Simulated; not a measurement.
**ClH4N2Si radical: single points with varied inputs**

Aim: run ClH4N2Si radical under a spread of inputs, and see what each costs and gives.

Computed with an electronic-structure code, Gaussian basis. Level: the settings change from run to run.

## (1) The relaxed structure

The structure was relaxed beforehand with PBE0-D4 in a triple-zeta def2 set.

SMILES `N[Si](N)Cl`, 8 atoms, charge 0, spin multiplicity 2.

Atoms are counted from 1 here; the program's logs count them from 0.

Bond lengths: N1–Si2 1.711 Å, N1–H5 1.007 Å, N1–H6 1.008 Å, Si2–N3 1.704 Å, Si2–Cl4 2.087 Å, N3–H7 1.010 Å, N3–H8 1.006 Å. Angles: Si2–N1–H5 119.8°, Si2–N1–H6 119.0°, H5–N1–H6 112.0°, N1–Si2–N3 106.0°, N1–Si2–Cl4 104.0°, N3–Si2–Cl4 116.8°, Si2–N3–H7 120.5°, Si2–N3–H8 120.8°, H7–N3–H8 112.3°.

## (2) CAM-B3LYP/cc-pVDZ

This run has charge +1, multiplicity 1, density fitting with cc-pVTZ-jkfit, D4 dispersion, high accuracy.

in.yaml

```yaml
crystal:
  periodic: [false, false, false]
  atoms:
    - {symbol: N, position_ang: [-0.420041, 1.280459, -0.237477]}
    - {symbol: Si, position_ang: [-0.619286, -0.407425, -0.036979]}
    - {symbol: N, position_ang: [0.759000, -0.946219, 0.807121]}
    - {symbol: Cl, position_ang: [-0.872622, -1.122063, -1.981516]}
    - {symbol: H, position_ang: [-0.936364, 1.763173, -0.955223]}
    - {symbol: H, position_ang: [-0.280403, 1.856141, 0.578251]}
    - {symbol: H, position_ang: [1.678284, -0.618601, 0.548011]}
    - {symbol: H, position_ang: [0.783531, -1.862667, 1.221812]}
basis:
  gaussian: {orbitals: cc-pVDZ, fitting: {mean_field: cc-pVTZ-jkfit}}
total_charge: 1
hamiltonian: {xc: {name: CAM-B3LYP}, dispersion: d4}
accuracy: high
output: {forces: true}
```

The run is started by

```console
> dft run in.yaml --threads 4 --pin off --events-out ev --progress --plain --max-ram 10444MiB
```

Output:

```text
Functional definition: CAM-B3LYP
  name "CAM-B3LYP"
  cite "Yanai, Tew & Handy, Chem. Phys. Lett. 393, 51 (2004) doi:10.1016/j.cplett.2004.06.011"
  cite "Iikura, Tsuneda, Yanai & Hirao, J. Chem. Phys. 115, 3540 (2001) doi:10.1063/1.1383587"
  cite "Becke, Phys. Rev. A 38, 3098 (1988) doi:10.1103/PhysRevA.38.3098"
  cite "Lee, Yang & Parr, Phys. Rev. B 37, 785 (1988) doi:10.1103/PhysRevB.37.785"
  cite "Vosko, Wilk & Nusair, Can. J. Phys. 58, 1200 (1980) doi:10.1139/p80-159"
  parameter alpha = 0.19
  parameter beta = 0.46
  parameter omega = 0.33/bohr
  parameter ac = 0.81
  # Exact exchange under (alpha + beta erf(omega r))/r, Becke's under what is left of 1/r.
  exchange = (1 - alpha - beta)*b88_x + beta*b88_x_sr(omega) + alpha*exact_x + beta*exact_x_lr(omega)
  correlation = (1 - ac)*vwn5_c + ac*lyp_c
520 factors; integrals over basis functions are off by at most 6.1e-2 eV
520 factors; integrals over basis functions are off by at most 1.2e-7 eV
mean field evaluation 1: about -23424.0752 eV, gradient 8.4e1 eV
mean field evaluation 2: about -23403.9540 eV, gradient 1.2e2 eV
mean field evaluation 4: about -23438.3621 eV, gradient 8.2e0 eV
mean field evaluation 8: about -23438.5050 eV, gradient 1.7e-1 eV
mean field evaluation 16: about -23438.5054 eV, gradient 7.0e-5 eV
mean field -23438.50537131 eV, -861.3491852061 hartree, gradient 6.2e-8 eV, S^2 0.000000; 0 other end points of the search recorded, 0 dependent functions left out
the calculation of the forces begins
reference -23438.50539017 eV, -861.3491858990 hartree; 24, 24 occupied and 60, 60 virtual orbitals, 520 factors
Total energy: -23438.64818568 eV, -861.3544335373 hartree
Atom 0 at    -0.420041     1.280459    -0.237477 Å, force    -0.950564    -1.465961     0.662463 eV/Å
Atom 1 at    -0.619286    -0.407425    -0.036979 Å, force     3.361048     1.293213    -2.596130 eV/Å
Atom 2 at     0.759000    -0.946219     0.807121 Å, force    -1.972754    -0.626733     0.353354 eV/Å
Atom 3 at    -0.872622    -1.122063    -1.981516 Å, force    -0.703844    -0.108407     1.433514 eV/Å
Atom 4 at    -0.936364     1.763173    -0.955223 Å, force    -0.334677     0.407416    -0.505939 eV/Å
Atom 5 at    -0.280403     1.856141     0.578251 Å, force     0.183417     0.478465     0.514055 eV/Å
Atom 6 at     1.678284    -0.618601     0.548011 Å, force     0.276082     0.503914    -0.146938 eV/Å
Atom 7 at     0.783531    -1.862667     1.221812 Å, force     0.141291    -0.481907     0.285621 eV/Å
Dipole moment:    -0.019430     0.328723     0.738577 e Å
```

Run time: 1.1 s. Hardware: 4 threads of INTEL XEON PLATINUM 8581C at 2.10GHz, shared host.

Largest force 4.439 eV/Å.

## (3) B97M-V/aug-pcseg-2

Set apart from the defaults: charge -1, multiplicity 1, atoms shaken by 0.08 Å.

in.yaml

```yaml
crystal:
  periodic: [false, false, false]
  atoms:
    - {symbol: N, position_ang: [-0.455889, 1.081629, -0.199178]}
    - {symbol: Si, position_ang: [-0.660509, -0.332047, -0.090456]}
    - {symbol: N, position_ang: [0.652213, -1.002388, 0.824146]}
    - {symbol: Cl, position_ang: [-1.017743, -1.222468, -1.973400]}
    - {symbol: H, position_ang: [-0.887300, 1.675995, -0.794138]}
    - {symbol: H, position_ang: [-0.188487, 1.975291, 0.522023]}
    - {symbol: H, position_ang: [1.738354, -0.649016, 0.720560]}
    - {symbol: H, position_ang: [0.804691, -1.927250, 1.340254]}
basis:
  gaussian: {orbitals: aug-pcseg-2}
total_charge: -1
hamiltonian: {xc: {name: B97M-V}}
```

Launched as before.

Output:

```text
Functional definition: B97M-V
  name "B97M-V"
  cite "Mardirossian & Head-Gordon, J. Chem. Phys. 142, 074111 (2015) doi:10.1063/1.4907719"
  cite "Becke, J. Chem. Phys. 107, 8554 (1997) doi:10.1063/1.475007"
  cite "Vydrov & Van Voorhis, J. Chem. Phys. 133, 244103 (2010) doi:10.1063/1.3521275"
  # Of w^i u^j: cxij and so on, Table III.
  parameter cx00 = 1.000
  parameter cx01 = 1.308
  parameter cx02 = 1.901
  parameter cx10 = 0.416
  parameter cx11 = 3.070
  parameter css00 = 1.000
  parameter css02 = -1.855
  parameter css10 = -5.668
  parameter css32 = -20.497
  parameter css42 = -20.364
  parameter cos00 = 1.000
  parameter cos01 = 1.573
  parameter cos03 = -6.298
  parameter cos10 = 2.535
  parameter cos32 = -6.427
  parameter b = 6.0
  parameter c = 0.01
  gx(w, u) = cx00 + cx01*u + cx02*u^2 + (cx10 + cx11*u)*w
  gss(w, u) = css00 + css02*u^2 + css10*w + (css32*w^3 + css42*w^4)*u^2
  gos(w, u) = cos00 + cos01*u + cos03*u^3 + cos10*w + cos32*w^3*u^2
  exchange = spin_sum(e_x_unif_s*gx(b97_w, b97_u_x))
  correlation = spin_sum(e_c_pw_mod_same_spin*gss(b97_w, b97_u_same))
      + integral(e_c_pw_mod_opposite_spin*gos(b97_w_opposite, b97_u_opposite)) + vv10(b, c)
1267 factors; their error is unknown
mean field evaluation 1: about -23431.3294 eV, gradient 6.9e1 eV
mean field evaluation 2: about -23335.1411 eV, gradient 1.6e2 eV
mean field evaluation 4: about -23440.1508 eV, gradient 1.9e1 eV
mean field evaluation 8: about -23441.2029 eV, gradient 9.4e-1 eV
mean field evaluation 16: about -23441.1699 eV, gradient 1.9e-3 eV
mean field -23441.16988650 eV, -861.4471043334 hartree, gradient 5.8e-5 eV, S^2 0.000000; 1 other end points of the search recorded, 0 dependent functions left out
reference -23441.16994021 eV, -861.4471063072 hartree; 25, 25 occupied and 259, 259 virtual orbitals, 1267 factors
Total energy: -23441.16994021 eV, -861.4471063072 hartree
```

It took 7 s on 4 threads of INTEL XEON PLATINUM 8581C at 2.10GHz, shared host; peak memory 0.62 GiB.

## (4) revPBE/6-31++G**

Set apart from the defaults: D3(BJ) with three-body dispersion, high accuracy, the search for lower states set to light.

in.yaml

```yaml
crystal:
  periodic: [false, false, false]
  atoms:
    - {symbol: N, position_ang: [-0.420041, 1.280459, -0.237477]}
    - {symbol: Si, position_ang: [-0.619286, -0.407425, -0.036979]}
    - {symbol: N, position_ang: [0.759000, -0.946219, 0.807121]}
    - {symbol: Cl, position_ang: [-0.872622, -1.122063, -1.981516]}
    - {symbol: H, position_ang: [-0.936364, 1.763173, -0.955223]}
    - {symbol: H, position_ang: [-0.280403, 1.856141, 0.578251]}
    - {symbol: H, position_ang: [1.678284, -0.618601, 0.548011]}
    - {symbol: H, position_ang: [0.783531, -1.862667, 1.221812]}
basis:
  gaussian: {orbitals: "6-31++G**"}
magnetization: {spin_polarized: true, initial_magnetization: 1}
hamiltonian: {xc: {name: revPBE}, dispersion: d3bjatm}
accuracy: high
scf: {lower_state_search: light}
output: {forces: true}
```

Same command.

Output:

```text
Functional definition: revPBE
  name "revPBE"
  cite "Zhang & Yang, Phys. Rev. Lett. 80, 890 (1998) doi:10.1103/PhysRevLett.80.890"
  cite "Perdew, Burke & Ernzerhof, Phys. Rev. Lett. 77, 3865 (1996) doi:10.1103/PhysRevLett.77.3865"
  parameter kappa = 1.245
  parameter beta = 0.06672455060314922
  exchange = pbe_x(kappa = kappa, mu = beta*pi^2/3)
  correlation = pbe_c(beta = beta)
2270 factors; integrals over basis functions are off by at most 4.0e-9 eV
mean field evaluation 1: about -23422.7655 eV, gradient 6.9e1 eV
mean field evaluation 2: about -23331.1460 eV, gradient 1.3e2 eV
mean field evaluation 4: about -23440.8770 eV, gradient 1.2e1 eV
mean field evaluation 8: about -23441.7594 eV, gradient 1.2e-1 eV
mean field evaluation 16: about -23441.7598 eV, gradient 7.9e-5 eV
mean field -23441.75975934 eV, -861.4687817602 hartree, gradient 7.3e-8 eV, S^2 0.751835; 0 other end points of the search recorded, 0 dependent functions left out
the calculation of the forces begins
reference -23441.75976668 eV, -861.4687820300 hartree; 25, 24 occupied and 83, 84 virtual orbitals, 2270 factors
Total energy: -23442.21825904 eV, -861.4856313136 hartree
Atom 0 at    -0.420041     1.280459    -0.237477 Å, force     0.312278     0.345834    -0.155670 eV/Å
Atom 1 at    -0.619286    -0.407425    -0.036979 Å, force    -0.834877    -0.474997     0.273808 eV/Å
Atom 2 at     0.759000    -0.946219     0.807121 Å, force     0.247216     0.038361     0.336692 eV/Å
Atom 3 at    -0.872622    -1.122063    -1.981516 Å, force    -0.080104    -0.214975    -0.619026 eV/Å
Atom 4 at    -0.936364     1.763173    -0.955223 Å, force    -0.254896     0.283624    -0.366456 eV/Å
Atom 5 at    -0.280403     1.856141     0.578251 Å, force     0.076511     0.320469     0.412976 eV/Å
Atom 6 at     1.678284    -0.618601     0.548011 Å, force     0.508926     0.168587    -0.110653 eV/Å
Atom 7 at     0.783531    -1.862667     1.221812 Å, force     0.024947    -0.466903     0.228329 eV/Å
Dipole moment:     0.202769     0.268990     0.367678 e Å
```

It took 3.2 s on 4 threads of INTEL XEON PLATINUM 8581C at 2.10GHz, shared host.

Largest force 0.999 eV/Å, dipole 2.40 D, ⟨S²⟩ 0.752.

## (5) PBE/ANO-RCC-VTZP

Set apart from the defaults: restricted open-shell orbitals, atoms shaken by 0.08 Å, D3(BJ) with three-body dispersion, high accuracy.

in.yaml

```yaml
crystal:
  periodic: [false, false, false]
  atoms:
    - {symbol: N, position_ang: [-0.540611, 1.264984, -0.247550]}
    - {symbol: Si, position_ang: [-0.815734, -0.484110, 0.084134]}
    - {symbol: N, position_ang: [0.812838, -0.788102, 0.767207]}
    - {symbol: Cl, position_ang: [-1.019873, -1.167070, -1.890575]}
    - {symbol: H, position_ang: [-1.001287, 1.713356, -0.961357]}
    - {symbol: H, position_ang: [-0.232603, 1.811134, 0.499171]}
    - {symbol: H, position_ang: [1.698391, -0.648975, 0.531113]}
    - {symbol: H, position_ang: [0.626182, -1.870108, 1.180572]}
basis:
  gaussian: {orbitals: ANO-RCC-VTZP}
magnetization: {spin_polarized: false, initial_magnetization: 1}
hamiltonian: {xc: {name: PBE}, dispersion: d3bjatm}
accuracy: high
```

The command is unchanged.

Output:

```text
Functional definition: PBE
  name "PBE"
  cite "Perdew, Burke & Ernzerhof, Phys. Rev. Lett. 77, 3865 (1996) doi:10.1103/PhysRevLett.77.3865"
  parent pbe
  parameter kappa = 0.804
  parameter beta = 0.06672455060314922
  exchange = pbe_x(kappa = kappa, mu = beta*pi^2/3)
  correlation = pbe_c(beta = beta)
3458 factors; integrals over basis functions are off by at most 3.6e-9 eV
mean field evaluation 1: about -23472.4219 eV, gradient 1.0e2 eV
mean field evaluation 2: about -23472.4231 eV, gradient 1.0e2 eV
mean field evaluation 4: about -23488.6512 eV, gradient 3.4e1 eV
mean field evaluation 8: about -23492.8477 eV, gradient 1.3e0 eV
mean field evaluation 16: about -23492.8529 eV, gradient 8.6e-4 eV
mean field evaluation 32: about -23453.3041 eV, gradient 4.1e1 eV
mean field -23492.85294803 eV, -863.3464218126 hartree, gradient 8.6e-8 eV, S^2 0.750000; 0 other end points of the search recorded, 0 dependent functions left out
reference -23492.85295478 eV, -863.3464220607 hartree; 25, 24 occupied and 159, 160 virtual orbitals, 3458 factors
Total energy: -23493.03985465 eV, -863.3532905041 hartree
Relativity: scalar
```

Wall time 34 s (4 threads of INTEL XEON PLATINUM 8581C at 2.10GHz, shared host); peak memory 1.2 GiB.

## (6) RPBE/def2-TZVP

Options: multiplicity 4, D3(BJ) with three-body dispersion, high accuracy, the search for lower states set to off.

in.yaml

```yaml
crystal:
  periodic: [false, false, false]
  atoms:
    - {symbol: N, position_ang: [-0.420041, 1.280459, -0.237477]}
    - {symbol: Si, position_ang: [-0.619286, -0.407425, -0.036979]}
    - {symbol: N, position_ang: [0.759000, -0.946219, 0.807121]}
    - {symbol: Cl, position_ang: [-0.872622, -1.122063, -1.981516]}
    - {symbol: H, position_ang: [-0.936364, 1.763173, -0.955223]}
    - {symbol: H, position_ang: [-0.280403, 1.856141, 0.578251]}
    - {symbol: H, position_ang: [1.678284, -0.618601, 0.548011]}
    - {symbol: H, position_ang: [0.783531, -1.862667, 1.221812]}
basis:
  gaussian: {orbitals: def2-TZVP}
magnetization: {spin_polarized: true, initial_magnetization: 3}
hamiltonian: {xc: {name: RPBE}, dispersion: d3bjatm}
accuracy: high
scf: {lower_state_search: off}
```

Launched as before.

Output:

```text
Functional definition: RPBE
  name "RPBE"
  cite "Hammer, Hansen & Nørskov, Phys. Rev. B 59, 7413 (1999) doi:10.1103/PhysRevB.59.7413"
  cite "Perdew, Burke & Ernzerhof, Phys. Rev. Lett. 77, 3865 (1996) doi:10.1103/PhysRevLett.77.3865"
  parameter kappa = 0.804
  parameter beta = 0.06672455060314922
  exchange = rpbe_x(kappa = kappa, mu = beta*pi^2/3)
  correlation = pbe_c(beta = beta)
these checks for a lower state are left out or cut short: stability, starts, cluster_reference, orbital_swaps, neighbouring_geometries, increment
2812 factors; integrals over basis functions are off by at most 5.5e-9 eV
mean field evaluation 1: about -23415.4122 eV, gradient 7.4e1 eV
mean field evaluation 2: about -23223.9590 eV, gradient 1.8e2 eV
mean field evaluation 4: about -23427.6728 eV, gradient 4.4e1 eV
mean field evaluation 8: about -23438.1247 eV, gradient 1.7e1 eV
mean field evaluation 16: about -23440.8133 eV, gradient 1.6e-1 eV
mean field -23440.80987419 eV, -861.4338741249 hartree, gradient 9.8e-8 eV, S^2 3.755178; 0 other end points of the search recorded, 0 dependent functions left out
reference -23440.80987792 eV, -861.4338742621 hartree; 26, 23 occupied and 134, 137 virtual orbitals, 2812 factors
Total energy: -23442.00075851 eV, -861.4776383163 hartree
Checks for a lower state left out: stability, starts, cluster_reference, orbital_swaps, neighbouring_geometries, increment
```

Run time: 4.3 s. Hardware: 4 threads of INTEL XEON PLATINUM 8581C at 2.10GHz, shared host; peak memory 0.5 GiB.

⟨S²⟩ 3.755.

## (7) B97M-V/def2-TZVPD

Changes to in.yaml since step 6:

```diff
@@ -12,6 +12,5 @@
 basis:
-  gaussian: {orbitals: def2-TZVP}
-magnetization: {spin_polarized: true, initial_magnetization: 3}
-hamiltonian: {xc: {name: RPBE}, dispersion: d3bjatm}
-accuracy: high
-scf: {lower_state_search: off}
+  gaussian: {orbitals: def2-TZVPD}
+magnetization: {spin_polarized: true, initial_magnetization: 1}
+hamiltonian: {xc: {name: B97M-V}}
+output: {forces: true}
```

Launched as before.

Output:

```text
Functional definition: B97M-V
  name "B97M-V"
  cite "Mardirossian & Head-Gordon, J. Chem. Phys. 142, 074111 (2015) doi:10.1063/1.4907719"
  cite "Becke, J. Chem. Phys. 107, 8554 (1997) doi:10.1063/1.475007"
  cite "Vydrov & Van Voorhis, J. Chem. Phys. 133, 244103 (2010) doi:10.1063/1.3521275"
  # Of w^i u^j: cxij and so on, Table III.
  parameter cx00 = 1.000
  parameter cx01 = 1.308
  parameter cx02 = 1.901
  parameter cx10 = 0.416
  parameter cx11 = 3.070
  parameter css00 = 1.000
  parameter css02 = -1.855
  parameter css10 = -5.668
  parameter css32 = -20.497
  parameter css42 = -20.364
  parameter cos00 = 1.000
  parameter cos01 = 1.573
  parameter cos03 = -6.298
  parameter cos10 = 2.535
  parameter cos32 = -6.427
  parameter b = 6.0
  parameter c = 0.01
  gx(w, u) = cx00 + cx01*u + cx02*u^2 + (cx10 + cx11*u)*w
  gss(w, u) = css00 + css02*u^2 + css10*w + (css32*w^3 + css42*w^4)*u^2
  gos(w, u) = cos00 + cos01*u + cos03*u^3 + cos10*w + cos32*w^3*u^2
  exchange = spin_sum(e_x_unif_s*gx(b97_w, b97_u_x))
  correlation = spin_sum(e_c_pw_mod_same_spin*gss(b97_w, b97_u_same))
      + integral(e_c_pw_mod_opposite_spin*gos(b97_w_opposite, b97_u_opposite)) + vv10(b, c)
1117 factors; their error is unknown
mean field evaluation 1: about -23429.8128 eV, gradient 6.0e1 eV
mean field evaluation 2: about -23382.9583 eV, gradient 1.0e2 eV
mean field evaluation 4: about -23443.3110 eV, gradient 8.6e0 eV
mean field evaluation 8: about -23443.6595 eV, gradient 2.2e-1 eV
mean field evaluation 16: about -23443.6425 eV, gradient 9.8e-4 eV
mean field -23443.64247818 eV, -861.5379704016 hartree, gradient 4.7e-5 eV, S^2 0.752190; 0 other end points of the search recorded, 0 dependent functions left out
the calculation of the forces begins
reference -23443.64256607 eV, -861.5379736316 hartree; 25, 24 occupied and 174, 175 virtual orbitals, 1117 factors
Total energy: -23443.64256607 eV, -861.5379736316 hartree
Atom 0 at    -0.420041     1.280459    -0.237477 Å, force     0.024811     0.003561    -0.005866 eV/Å
Atom 1 at    -0.619286    -0.407425    -0.036979 Å, force     0.009714    -0.014778     0.044439 eV/Å
Atom 2 at     0.759000    -0.946219     0.807121 Å, force    -0.024266    -0.013542    -0.018302 eV/Å
Atom 3 at    -0.872622    -1.122063    -1.981516 Å, force     0.005116     0.018019     0.002687 eV/Å
Atom 4 at    -0.936364     1.763173    -0.955223 Å, force     0.064065    -0.025421     0.151227 eV/Å
Atom 5 at    -0.280403     1.856141     0.578251 Å, force    -0.059537    -0.037777    -0.149365 eV/Å
Atom 6 at     1.678284    -0.618601     0.548011 Å, force    -0.071472    -0.084057     0.058903 eV/Å
Atom 7 at     0.783531    -1.862667     1.221812 Å, force     0.051569     0.153995    -0.083722 eV/Å
Dipole moment:     0.195269     0.252248     0.331722 e Å
```

Wall time 6 s (4 threads of INTEL XEON PLATINUM 8581C at 2.10GHz, shared host); peak memory 0.48 GiB.

Largest force 0.183 eV/Å, dipole 2.21 D, ⟨S²⟩ 0.752.

## (8) wB97X-V/pcseg-2

Changes to in.yaml since step 7:

```diff
@@ -12,5 +12,4 @@
 basis:
-  gaussian: {orbitals: def2-TZVPD}
+  gaussian: {orbitals: pcseg-2}
 magnetization: {spin_polarized: true, initial_magnetization: 1}
-hamiltonian: {xc: {name: B97M-V}}
-output: {forces: true}
+hamiltonian: {xc: {name: wB97X-V}}
```

Same command.

Output:

```text
Functional definition: wB97X-V
  name "wB97X-V"
  cite "Mardirossian & Head-Gordon, Phys. Chem. Chem. Phys. 16, 9904 (2014) doi:10.1039/C3CP54374A"
  cite "Becke, J. Chem. Phys. 107, 8554 (1997) doi:10.1063/1.475007"
  cite "Vydrov & Van Voorhis, J. Chem. Phys. 133, 244103 (2010) doi:10.1063/1.3521275"
  parameter omega = 0.3/bohr
  parameter cx = 0.167
  parameter cx1 = 0.603
  parameter cx2 = 1.194
  parameter css0 = 0.556
  parameter css1 = -0.257
  parameter cos0 = 1.219
  parameter cos1 = -1.850
  parameter b = 6.0
  parameter c = 0.01
  exchange = spin_sum(e_x_unif_sr(omega)*poly(b97_u_x, 1 - cx, cx1, cx2)) + cx*exact_x_sr(omega) + exact_x_lr(omega)
  correlation = spin_sum(e_c_pw_same_spin*poly(b97_u_same, css0, css1))
      + integral(e_c_pw_opposite_spin*poly(b97_u_opposite, cos0, cos1)) + vv10(b, c)
1040 factors; their error is unknown
219 factors; integrals over basis functions are off by at most 5.8e-5 eV
mean field evaluation 1: about -23437.3012 eV, gradient 4.7e1 eV
mean field evaluation 2: about -23437.8185 eV, gradient 4.4e1 eV
mean field evaluation 4: about -23445.5117 eV, gradient 1.2e0 eV
mean field evaluation 8: about -23445.5268 eV, gradient 6.5e-2 eV
mean field evaluation 16: about -23445.5744 eV, gradient 1.7e-4 eV
mean field -23445.57444251 eV, -861.6089687810 hartree, gradient 7.4e-5 eV, S^2 0.752195; 0 other end points of the search recorded, 0 dependent functions left out
reference -23445.57444138 eV, -861.6089687396 hartree; 25, 24 occupied and 159, 160 virtual orbitals, 1040 factors
Total energy: -23445.57444138 eV, -861.6089687396 hartree
```

Run time: 4.4 s. Hardware: 4 threads of INTEL XEON PLATINUM 8581C at 2.10GHz, shared host; peak memory 0.68 GiB.

⟨S²⟩ 0.752.

[end of part 1 of 2]

Hardware used for the timed runs behind this: 4 threads of Intel Xeon Platinum 8581C. The machines were shared with other jobs. The program was a development build.
